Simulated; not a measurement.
# LaSi3Rh: elastic constants, part 2 of 2

This session takes LaSi3Rh and sets out to relax to small forces and stress and get the elastic tensor.

DFT PBE, scalar-relativistic, plane waves, PAW. The steps go on from the part before.

## Step 3: Strained cells: the elastic tensor

input.yaml

```yaml
crystal:
  lattice:
    - [-2.1439644816, 2.1439644816, 4.9385530339]
    - [2.1439644816, -2.1439644816, 4.9385530339]
    - [2.1439644816, 2.1439644816, -4.9385530339]
  atoms:
    - { symbol: La, position: [0.999961603, 0.999961603, 0.0] }
    - { symbol: Si, position: [0.4113060893, 0.4113060893, 0.0] }
    - { symbol: Si, position: [0.2621600642, 0.7621600642, 0.5] }
    - { symbol: Si, position: [0.7621600642, 0.2621600642, 0.5] }
    - { symbol: Rh, position: [0.6544111693, 0.6544111693, 0.0] }
basis:
  ecutwfc: 420
kpoints:
  mp_grid: { grid: [12, 12, 12] }
hamiltonian:
  xc: pbe
scf:
  occupations: { method: fermi_dirac, width: 0.15 }
output:
  forces: true
  stress: true
  eigenvalues: true
elastic:
  mode: relaxed_ion
  amplitude: 0.005
  stencil: two_point
```

On the command line:

```console
$ dft run input.yaml --threads 2 --pin off --max-ram 5120MiB --backend cpu --events-out ev --progress --plain --runs-dir out
```

Standard output:

```text
Warning: RAYON_NUM_THREADS=2 ignored (pool sized by the plan → 2); use --threads N
band count auto-derived: 28 (N_el = 40.0; filled up to band 20; 25 by the electrons, moments and atoms)
Engine: dft, x86_64-unknown-linux-gnu
Pseudopotentials: kind: paw
Pseudopotential: La, paw, valence charge 11, recommended cutoff 420 eV (normal), La.paw
Pseudopotential: Si, paw, valence charge 4, recommended cutoff 420 eV (normal), Si.paw
Pseudopotential: Rh, paw, valence charge 17, recommended cutoff 420 eV (normal), Rh.paw
Functional definition: PBE
  parameter kappa = 0.804
  parameter beta = 0.06672455060314922
  exchange = pbe_x(kappa = kappa, mu = beta*pi^2/3)
  correlation = pbe_c(beta = beta)
Crystal: 5 atoms, lattice volume = 90.802 Å³
Basis set: ecut = 420 eV, 1753 PW (Γ), exchange–correlation on 80×80×80 points (8 copies of the dense FFT grid, shifted against one another)
Bands: 28, of which v1, the nominal top of the filled ones, is band 20 counted from 1 (19 counted from 0)
Symmetry: 8 space group operations
Space group: I4mm (ITA 107), of the structure as read, at distance tolerance 4.5e-5 Å
k-points: 163 of 1728 (time reversal used)
Non-local potential: La, projectors of the file, l = 0: 3, l = 1: 2, l = 2: 2, l = 3: 3
Non-local potential: Si, projectors of the file, l = 0: 2, l = 1: 2, l = 2: 2
Non-local potential: Rh, projectors of the file, l = 0: 3, l = 1: 2, l = 2: 2, l = 3: 1
PAW form: soft (Blöchl's): semilocal exchange-correlation on the pseudo side does not see the compensation charge
PAW one-centre angular grid: La, 590 points (default); XC on 64 Gauss nodes
PAW one-centre angular grid: Si, 110 points (default); XC on 64 Gauss nodes
PAW one-centre angular grid: Rh, 590 points (default); XC on 64 Gauss nodes
Initial density: superposition of atomic densities (neutral atoms: chi_scale 0, normalization atom), corrected by the library's trained network
Initial wavefunctions: pseudopotential atomic-orbital guess
Functional: x = pbe(κ = 0.804, μ = 0.2195149727645171), c = pbe(β = 0.06672455060314922)
SCF iter   1: F=—  HF=-14564.677807 eV  |F-HF|=—  |Δ(HF+E_count)|=         —  Δρ=3.41e-3  dr2=1.04e-2  ethr=1.77e-3  ⟨swp⟩=5.2  Hψ=19486  notcnv=0
preconditioner: auto → Kerker (q_TF=auto, 2.380 Å⁻¹)  [metal: Δε(μ)=0.002 eV  Ē_g=8.579 eV  σ=0.150 eV  W_gap=0.00  n_scr=14 (ndim 8)  ℏωp=21.3 eV  f_vac=0.000  D(μ)=1.76/eV (n_scr^D=10)]
SCF iter   2: F=—  HF=-14564.678401 eV  |F-HF|=—  |Δ(HF+E_count)|=   5.94e-4  Δρ=1.86e-3  dr2=3.11e-3  ethr=2.60e-5  ⟨swp⟩=2.3  Hψ=7432  notcnv=0
SCF iter   3: F=—  HF=-14564.678565 eV  |F-HF|=—  |Δ(HF+E_count)|=   1.64e-4  Δρ=8.96e-4  dr2=1.08e-3  ethr=7.78e-6  ⟨swp⟩=2.0  Hψ=6201  notcnv=0
SCF iter   4: F=—  HF=-14564.678454 eV  |F-HF|=—  |Δ(HF+E_count)|=   1.11e-4  Δρ=2.59e-4  dr2=9.47e-5  ethr=2.69e-6  ⟨swp⟩=2.0  Hψ=6117  notcnv=0
SCF iter   5: F=—  HF=-14564.678445 eV  |F-HF|=—  |Δ(HF+E_count)|=   8.30e-6  Δρ=9.83e-5  dr2=1.13e-5  ethr=2.37e-7  ⟨swp⟩=2.0  Hψ=6579  notcnv=0
SCF iter   6: F=—  HF=-14564.678445 eV  |F-HF|=—  |Δ(HF+E_count)|=   1.07e-7  Δρ=3.05e-5  dr2=1.15e-6  ethr=2.83e-8  ⟨swp⟩=2.2  Hψ=7021  notcnv=0
SCF iter   7: F=—  HF=-14564.678451 eV  |F-HF|=—  |Δ(HF+E_count)|=   5.21e-6  Δρ=4.87e-6  dr2=2.15e-8  ethr=2.86e-9  ⟨swp⟩=2.4  Hψ=6571  notcnv=0
SCF iter   8: F=—  HF=-14564.678451 eV  |F-HF|=—  |Δ(HF+E_count)|=  8.00e-11  Δρ=1.57e-6  dr2=2.85e-9  ethr=5.37e-11  ⟨swp⟩=2.3  Hψ=7049  notcnv=0
SCF iter   9: F=—  HF=-14564.678451 eV  |F-HF|=—  |Δ(HF+E_count)|=  6.00e-11  Δρ=4.20e-7  dr2=1.42e-10  ethr=7.12e-12  ⟨swp⟩=2.4  Hψ=6782  notcnv=0
SCF iter  10: F=—  HF=-14564.678451 eV  |F-HF|=—  |Δ(HF+E_count)|=  5.46e-12  Δρ=1.25e-7  dr2=6.78e-12  ethr=3.54e-13 (applied; sched 1.00e-12)  ⟨swp⟩=2.7  Hψ=7784  notcnv=0
SCF iter  11: F=—  HF=-14564.678451 eV  |F-HF|=—  |Δ(HF+E_count)|=    0.00e0  Δρ=2.82e-8  dr2=6.84e-13  ethr=1.69e-14 (applied; sched 1.00e-12)  ⟨swp⟩=2.0  Hψ=7756  notcnv=0
SCF iter  12: F=-14564.678451 eV  HF=-14564.678451 eV  |F-HF|=0.00e0  |Δ(HF+E_count)|=  3.64e-12  Δρ=1.17e-8  dr2=7.71e-14  ethr=1.00e-12  ⟨swp⟩=4.1  Hψ=15259  notcnv=0
SCF 1 converged in 12 iterations: F = -14564.678451 eV  dr2 = 7.71e-14
relax step   1: F+E_penalty+E_count = -14564.67845055 eV  Δ(F+E_penalty+E_count) = +0.000e0 eV  max|allowed force component| = 5.954e-4 eV/Å  Δτ_max = 0.0000 Å  (12 SCF iters, accepted)
[... from here on, the SCF cycles and remarks between the steps are left out ...]
relax step   2: F+E_penalty+E_count = -14564.67845057 eV  Δ(F+E_penalty+E_count) = -1.657e-8 eV  max|allowed force component| = 2.471e-4 eV/Å  Δτ_max = 0.0000 Å  (9 SCF iters, accepted)
relax step   3: F+E_penalty+E_count = -14564.67845057 eV  Δ(F+E_penalty+E_count) = -4.091e-9 eV  max|allowed force component| = 5.966e-5 eV/Å  Δτ_max = 0.0000 Å  (7 SCF iters, accepted)
relax step   4: F+E_penalty+E_count = -14564.67845057 eV  Δ(F+E_penalty+E_count) = -3.420e-10 eV  max|allowed force component| = 1.237e-7 eV/Å  Δτ_max = 0.0000 Å  (6 SCF iters, accepted)
relax step   1: F+E_penalty+E_count = -14564.67698122 eV  Δ(F+E_penalty+E_count) = +0.000e0 eV  max|allowed force component| = 3.781e-2 eV/Å  Δτ_max = 0.0000 Å  (12 SCF iters, accepted)
relax step   2: F+E_penalty+E_count = -14564.67708432 eV  Δ(F+E_penalty+E_count) = -1.031e-4 eV  max|allowed force component| = 2.018e-3 eV/Å  Δτ_max = 0.0032 Å  (10 SCF iters, accepted)
relax step   3: F+E_penalty+E_count = -14564.67708473 eV  Δ(F+E_penalty+E_count) = -4.101e-7 eV  max|allowed force component| = 8.003e-5 eV/Å  Δτ_max = 0.0002 Å  (8 SCF iters, accepted)
relax step   4: F+E_penalty+E_count = -14564.67708473 eV  Δ(F+E_penalty+E_count) = -5.057e-10 eV  max|allowed force component| = 1.574e-6 eV/Å  Δτ_max = 0.0000 Å  (6 SCF iters, accepted)
relax step   1: F+E_penalty+E_count = -14564.67702140 eV  Δ(F+E_penalty+E_count) = +0.000e0 eV  max|allowed force component| = 3.574e-2 eV/Å  Δτ_max = 0.0000 Å  (13 SCF iters, accepted)
relax step   2: F+E_penalty+E_count = -14564.67711435 eV  Δ(F+E_penalty+E_count) = -9.295e-5 eV  max|allowed force component| = 1.696e-3 eV/Å  Δτ_max = 0.0031 Å  (10 SCF iters, accepted)
relax step   3: F+E_penalty+E_count = -14564.67711460 eV  Δ(F+E_penalty+E_count) = -2.498e-7 eV  max|allowed force component| = 7.162e-5 eV/Å  Δτ_max = 0.0002 Å  (8 SCF iters, accepted)
relax step   4: F+E_penalty+E_count = -14564.67711460 eV  Δ(F+E_penalty+E_count) = -5.111e-10 eV  max|allowed force component| = 2.336e-5 eV/Å  Δτ_max = 0.0000 Å  (6 SCF iters, accepted)
relax step   1: F+E_penalty+E_count = -14564.67684086 eV  Δ(F+E_penalty+E_count) = +0.000e0 eV  max|allowed force component| = 4.524e-2 eV/Å  Δτ_max = 0.0000 Å  (12 SCF iters, accepted)
relax step   2: F+E_penalty+E_count = -14564.67703139 eV  Δ(F+E_penalty+E_count) = -1.905e-4 eV  max|allowed force component| = 1.432e-3 eV/Å  Δτ_max = 0.0051 Å  (11 SCF iters, accepted)
relax step   3: F+E_penalty+E_count = -14564.67703160 eV  Δ(F+E_penalty+E_count) = -2.070e-7 eV  max|allowed force component| = 1.276e-5 eV/Å  Δτ_max = 0.0002 Å  (8 SCF iters, accepted)
relax step   1: F+E_penalty+E_count = -14564.67687570 eV  Δ(F+E_penalty+E_count) = +0.000e0 eV  max|allowed force component| = 4.096e-2 eV/Å  Δτ_max = 0.0000 Å  (13 SCF iters, accepted)
relax step   2: F+E_penalty+E_count = -14564.67704920 eV  Δ(F+E_penalty+E_count) = -1.735e-4 eV  max|allowed force component| = 2.316e-3 eV/Å  Δτ_max = 0.0047 Å  (11 SCF iters, accepted)
relax step   3: F+E_penalty+E_count = -14564.67704972 eV  Δ(F+E_penalty+E_count) = -5.227e-7 eV  max|allowed force component| = 1.454e-5 eV/Å  Δτ_max = 0.0002 Å  (8 SCF iters, accepted)
relax step   1: F+E_penalty+E_count = -14564.67788514 eV  Δ(F+E_penalty+E_count) = +0.000e0 eV  max|allowed force component| = 4.346e-2 eV/Å  Δτ_max = 0.0000 Å  (11 SCF iters, accepted)
relax step   2: F+E_penalty+E_count = -14564.67796725 eV  Δ(F+E_penalty+E_count) = -8.211e-5 eV  max|allowed force component| = 4.750e-3 eV/Å  Δτ_max = 0.0029 Å  (9 SCF iters, accepted)
relax step   3: F+E_penalty+E_count = -14564.67797109 eV  Δ(F+E_penalty+E_count) = -3.835e-6 eV  max|allowed force component| = 2.975e-3 eV/Å  Δτ_max = 0.0007 Å  (9 SCF iters, accepted)
relax step   4: F+E_penalty+E_count = -14564.67797267 eV  Δ(F+E_penalty+E_count) = -1.583e-6 eV  max|allowed force component| = 6.614e-4 eV/Å  Δτ_max = 0.0007 Å  (9 SCF iters, accepted)
relax step   5: F+E_penalty+E_count = -14564.67797274 eV  Δ(F+E_penalty+E_count) = -6.465e-8 eV  max|allowed force component| = 3.805e-5 eV/Å  Δτ_max = 0.0001 Å  (7 SCF iters, accepted)
relax step   1: F+E_penalty+E_count = -14564.67788514 eV  Δ(F+E_penalty+E_count) = +0.000e0 eV  max|allowed force component| = 4.346e-2 eV/Å  Δτ_max = 0.0000 Å  (11 SCF iters, accepted)
relax step   2: F+E_penalty+E_count = -14564.67797261 eV  Δ(F+E_penalty+E_count) = -8.746e-5 eV  max|allowed force component| = 8.331e-4 eV/Å  Δτ_max = 0.0035 Å  (10 SCF iters, accepted)
relax step   3: F+E_penalty+E_count = -14564.67797272 eV  Δ(F+E_penalty+E_count) = -1.125e-7 eV  max|allowed force component| = 2.885e-4 eV/Å  Δτ_max = 0.0002 Å  (8 SCF iters, accepted)
relax step   4: F+E_penalty+E_count = -14564.67797274 eV  Δ(F+E_penalty+E_count) = -1.402e-8 eV  max|allowed force component| = 5.330e-5 eV/Å  Δτ_max = 0.0000 Å  (7 SCF iters, accepted)
relax step   5: F+E_penalty+E_count = -14564.67797274 eV  Δ(F+E_penalty+E_count) = -3.547e-10 eV  max|allowed force component| = 3.282e-6 eV/Å  Δτ_max = 0.0000 Å  (6 SCF iters, accepted)
relax step   1: F+E_penalty+E_count = -14564.67804310 eV  Δ(F+E_penalty+E_count) = +0.000e0 eV  max|allowed force component| = 3.307e-4 eV/Å  Δτ_max = 0.0000 Å  (11 SCF iters, accepted)
relax step   2: F+E_penalty+E_count = -14564.67804311 eV  Δ(F+E_penalty+E_count) = -6.503e-9 eV  max|allowed force component| = 6.006e-7 eV/Å  Δτ_max = 0.0000 Å  (7 SCF iters, accepted)
relax step   1: F+E_penalty+E_count = -14564.67804310 eV  Δ(F+E_penalty+E_count) = +0.000e0 eV  max|allowed force component| = 3.307e-4 eV/Å  Δτ_max = 0.0000 Å  (11 SCF iters, accepted)
relax step   2: F+E_penalty+E_count = -14564.67804311 eV  Δ(F+E_penalty+E_count) = -5.391e-9 eV  max|allowed force component| = 1.313e-4 eV/Å  Δτ_max = 0.0000 Å  (7 SCF iters, accepted)
relax step   3: F+E_penalty+E_count = -14564.67804311 eV  Δ(F+E_penalty+E_count) = -9.641e-10 eV  max|allowed force component| = 3.558e-5 eV/Å  Δτ_max = 0.0000 Å  (7 SCF iters, accepted)
iter 1 solved again at ethr=1.00e-12 eV; its pass at ethr=3.10e-3 eV (dr2=5.78e-11 eV) is discarded
SCF iter   1: F=—  HF=-14564.678043 eV  |F-HF|=—  |Δ(HF+E_count)|=         —  Δρ=3.27e-7  dr2=7.22e-11  ethr=1.00e-12  ⟨swp⟩=2.3  Hψ=39032  notcnv=0
SCF iter   2: F=—  HF=-14564.678043 eV  |F-HF|=—  |Δ(HF+E_count)|=   2.80e-7  Δρ=1.78e-7  dr2=3.02e-11  ethr=1.80e-13 (applied; sched 1.00e-12)  ⟨swp⟩=3.0  Hψ=16312  notcnv=0
SCF iter   3: F=—  HF=-14564.678043 eV  |F-HF|=—  |Δ(HF+E_count)|=    0.00e0  Δρ=9.72e-8  dr2=6.10e-12  ethr=7.56e-14 (applied; sched 1.00e-12)  ⟨swp⟩=2.4  Hψ=11590  notcnv=0
SCF iter   4: F=—  HF=-14564.678043 eV  |F-HF|=—  |Δ(HF+E_count)|=  3.64e-12  Δρ=7.48e-8  dr2=3.67e-12  ethr=1.53e-14 (applied; sched 1.00e-12)  ⟨swp⟩=1.2  Hψ=7888  notcnv=0
SCF iter   5: F=—  HF=-14564.678043 eV  |F-HF|=—  |Δ(HF+E_count)|=  3.64e-12  Δρ=4.51e-8  dr2=1.34e-12  ethr=9.17e-15 (applied; sched 1.00e-12)  ⟨swp⟩=1.0  Hψ=7851  notcnv=0
SCF iter   6: F=—  HF=-14564.678043 eV  |F-HF|=—  |Δ(HF+E_count)|=  3.64e-12  Δρ=3.74e-8  dr2=9.42e-13  ethr=3.35e-15 (applied; sched 1.00e-12)  ⟨swp⟩=1.0  Hψ=7849  notcnv=0
SCF iter   7: F=—  HF=-14564.678043 eV  |F-HF|=—  |Δ(HF+E_count)|=    0.00e0  Δρ=3.28e-8  dr2=7.19e-13  ethr=2.36e-15 (applied; sched 1.00e-12)  ⟨swp⟩=1.0  Hψ=7842  notcnv=0
SCF iter   8: F=—  HF=-14564.678043 eV  |F-HF|=—  |Δ(HF+E_count)|=  5.46e-12  Δρ=1.30e-8  dr2=1.17e-13  ethr=1.80e-15 (applied; sched 1.00e-12)  ⟨swp⟩=2.0  Hψ=9973  notcnv=0
SCF iter   9: F=-14564.678043 eV  HF=-14564.678043 eV  |F-HF|=5.46e-12  |Δ(HF+E_count)|=  3.64e-12  Δρ=1.16e-8  dr2=9.12e-14  ethr=1.00e-12  ⟨swp⟩=3.0  Hψ=17939  notcnv=0
SCF 42 converged in 9 iterations: F = -14564.678043 eV  dr2 = 9.12e-14
SCF converged after 9 iterations
Free energy (F): -14564.678451 eV
Harris-Foulkes:  -14564.678451 eV  (|F-HF|=3.64e-12)
Internal energy: -14564.549070 eV  (E = F + TS)
E sigma→0 (E₀):  -14564.613760 eV
Entropy (-TS):   -0.129381 eV (-25.876 meV/atom)
Fermi energy:    12.803184 eV
--- Per-component energies (eV) ---
  E_band       = -187.558748
  E_kinetic    = 892.138982
  E_local      = -3081.842539  (includes V_loc(G=0)·N_el)
  E_nonlocal   = 525.366913
  E_hartree    = 1195.358779
  E_xc         = -530.816375
  E_vxc        = -571.830794  (∫ρ·V_xc dr)
  E_paw        = -10541.351799  (= ΣΔE_a)
  E_vpaw       = -342.109821  (= ΣTr[D̂ρ^β])
  E_aug_tail   = 0.000946  (compensation charges beyond the density's cutoff)
  E_ewald      = -3023.403977
  E_smearing   = -0.129381  (= −TS)
  E_closure    = 0.000000  (closes the sum)
  Σ components = -14564.678451   (vs F -14564.678451, Δ=0.00e0)
--- Forces (eV/Å), atoms counted from 1 ---
  atom   1  La     0.00000000     0.00000000     0.00000002
  atom   2  Si    -0.00000000    -0.00000000    -0.00000001
  atom   3  Si    -0.00000000    -0.00000000    -0.00000010
  atom   4  Si     0.00000000    -0.00000000    -0.00000010
  atom   5  Rh     0.00000000     0.00000000     0.00000016
  max |Σ_I F_I| component: 1.42e-8 eV/Å
--- Stress (GPa, compression-positive) ---
        0.001217       0.000000      -0.000000
        0.000000       0.001217       0.000000
       -0.000000      -0.000000      -0.000200
  P = ⅓ Tr σ = 0.0007 GPa (0.007 kbar)
--- Band table (eV; the first three rows and the last of 163) ---
  k-point 0: bands = ["-65.8548", "-33.7904", "-33.7904", "-33.7736", "-19.5298", "-3.4911", "-3.2431", "-3.2431", "1.3279", "6.4031", "6.5130", "7.9048", "7.9048", "9.3174", "9.5910", "9.8920", "10.2958", "11.1178", "11.1178", "13.0646", "13.0646", "13.9781", "14.1957", "14.9403", "15.0445", "15.0445", "15.3061", "15.4004"]
[... 3 lines left out ...]
--- Elastic constants: 4 strain directions × 2 members + reference (group order 8) ---
  dense FFT box of the reference and of every strained cell: 40×40×40
  strains applied: 11, 33, 23, 12; error gains: componentwise 1.00 (the most a stress slope's error grows in a printed constant), spectral 1.41 (1 for all six strains in a standard setting)
  reference relaxed by the batch: 4 steps; max|allowed force component| 5.95e-4 eV/Å at the deck's positions, 1.24e-7 at the last accepted step, 1.67e-7 by the solve of record
  largest displacement 5.5e-5 Å; the constants are those of the deck's cell at these positions:
  atoms:
    - { symbol: La, position: [0.9999649903696373, 0.9999649903696373, 2.600166400694918e-34] }
    - { symbol: Si, position: [0.41130050023830744, 0.41130050023830744, -1.4130728873952e-33] }
    - { symbol: Si, position: [0.2621607118095615, 0.7621607118095617, 0.5000000000000001] }
    - { symbol: Si, position: [0.7621607118095617, 0.2621607118095615, 0.5000000000000001] }
    - { symbol: Rh, position: [0.6544120757729324, 0.6544120757729324, 9.842735160525294e-34] }
  C = ∂σ_k/∂η_j (tension-positive GPa; Voigt order 11 22 33 23 13 12):
       191.042     70.692     80.097      0.000      0.000     -0.000
        70.692    191.042     80.097      0.000      0.000     -0.000
        80.107     80.107    199.067      0.000      0.000     -0.000
         0.000      0.000      0.000     67.453      0.000      0.000
         0.000      0.000      0.000      0.000     67.453      0.000
         0.000      0.000      0.000      0.000      0.000     57.514
  reference stress σ⁰ (GPa):     -0.001     -0.001      0.000      0.000      0.000     -0.000
  C* (energy form; C + prestress term) asymmetry max|C*_kj − C*_jk| = 1.184e-2 GPa — a small one proves nothing (zero by symmetry where the batch's group is 432, −43m or m−3m); a large one is finite-difference/SCF noise where every solve meets its electron count
  moduli (Voigt/Reuss/Hill, GPa): K = 115.88/115.68/115.78   G = 61.83/61.45/61.64   E = 157.06   ν = 0.274
  mechanically stable: yes (min eigenvalue of sym C = 57.51 GPa)
  the stresses are not corrected for the forces that the relaxations left standing (`elastic.f_tol`)
  strain η (Voigt 11):  stress-route row diagonal C_11 = 191.04 GPa, energy-path curvature d²(F+E_count+ΔE)/dδ²/Ω₀ = 191.05 GPa
         δ    σ_11 (GPa)             F (eV)   n_scf  n_hpsi   n_pw
    -5.000e-3      -0.9688      -14564.6770847       9  128443   1785   relax 4 steps, max|allowed force component| 1.57e-6 eV/Å
     5.000e-3       0.9417      -14564.6771146       7  116499   1802   relax 4 steps, max|allowed force component| 2.34e-5 eV/Å
  strain η (Voigt 33):  stress-route row diagonal C_33 = 199.07 GPa, energy-path curvature d²(F+E_count+ΔE)/dδ²/Ω₀ = 199.07 GPa
         δ    σ_33 (GPa)             F (eV)   n_scf  n_hpsi   n_pw
    -5.000e-3      -1.0058      -14564.6770316       8   74041   1785   relax 3 steps, max|allowed force component| 1.28e-5 eV/Å
     5.000e-3       0.9849      -14564.6770497       8   73551   1810   relax 3 steps, max|allowed force component| 1.45e-5 eV/Å
  strain η (Voigt 23):  stress-route row diagonal C_44 = 67.45 GPa, energy-path curvature d²(F+E_count+ΔE)/dδ²/Ω₀ = 67.46 GPa
         δ    σ_23 (GPa)             F (eV)   n_scf  n_hpsi   n_pw
    -5.000e-3      -0.3373      -14564.6779727       8  214306   1795   relax 5 steps, max|allowed force component| 3.80e-5 eV/Å
     5.000e-3       0.3373      -14564.6779727       7  197297   1795   relax 5 steps, max|allowed force component| 3.28e-6 eV/Å
  strain η (Voigt 12):  stress-route row diagonal C_66 = 57.51 GPa, energy-path curvature d²(F+E_count+ΔE)/dδ²/Ω₀ = 57.51 GPa
         δ    σ_12 (GPa)             F (eV)   n_scf  n_hpsi   n_pw
    -5.000e-3      -0.2876      -14564.6780431       8  127406   1794   relax 2 steps, max|allowed force component| 6.01e-7 eV/Å
     5.000e-3       0.2876      -14564.6780431       9  130039   1794   relax 3 steps, max|allowed force component| 3.56e-5 eV/Å
```

Run time: 25 min. Hardware: 2 threads of Intel Xeon Platinum 8375C at 2.90GHz (Ice Lake), shared host; peak memory 1.3 GiB.

What follows for a polycrystal (Hill averages; density 5.963 g/cm³):

| quantity | value |
| --- | --- |
| bulk modulus B | 115.8 GPa |
| shear modulus G | 61.6 GPa |
| B/G | 1.88 |
| universal anisotropy index | 0.03 |
| sound speeds v_l, v_t | 5762, 3215 m/s |
| Debye temperature Θ | 405 K |

Young's modulus by Cartesian direction:

```csv
direction,E (GPa)
"(1, 0, 0)",149
"(0, 1, 0)",149
"(0, 0, 1)",150
"(1, 1, 0)",145
"(1, 0, 1)",166
"(0, 1, 1)",166
"(1, 1, 1)",162
```

## Step 4: What came out

This closing draws on all 2 parts.

```
                    quantity             value
 C11, C12, C44 (relaxed-ion)   191, 71, 67 GPa
 C33, C13, C66 (relaxed-ion)   199, 80, 58 GPa
B, G, E (Hill) (relaxed-ion)  116, 62, 157 GPa
 Poisson ratio (relaxed-ion)              0.27
           Debye temperature             405 K
```

**Reading.** The tensor is positive definite (least eigenvalue 58 GPa), so the crystal resists every homogeneous strain. By Pugh's rule of thumb B/G = 1.88 (over 1.75) points to a ductile solid; the elastic response is close to isotropic. Measured Debye temperature of LaSi3Rh: 357 K (ceramic; “Specific heat and \muSR study on the noncentrosymmetric superconductor LaRhSi3”, 2011, arxiv:1108.0193). This calculation gives 405 K (+13.6 %). Spin-orbit coupling is left out for La. Measured lattice constant a of LaSi3Rh: 4.2694 Å (300 K; powder; “Specific heat and \muSR study on the noncentrosymmetric superconductor LaRhSi3”, 2011, arxiv:1108.0193). This calculation gives 4.288 Å (+0.4 %). That is the cell relaxed with PBE. Measured lattice constant c of LaSi3Rh: 9.8357 Å (300 K; powder; “Specific heat and \muSR study on the noncentrosymmetric superconductor LaRhSi3”, 2011, arxiv:1108.0193). This calculation gives 9.877 Å (+0.4 %). The calculation is for a static lattice.
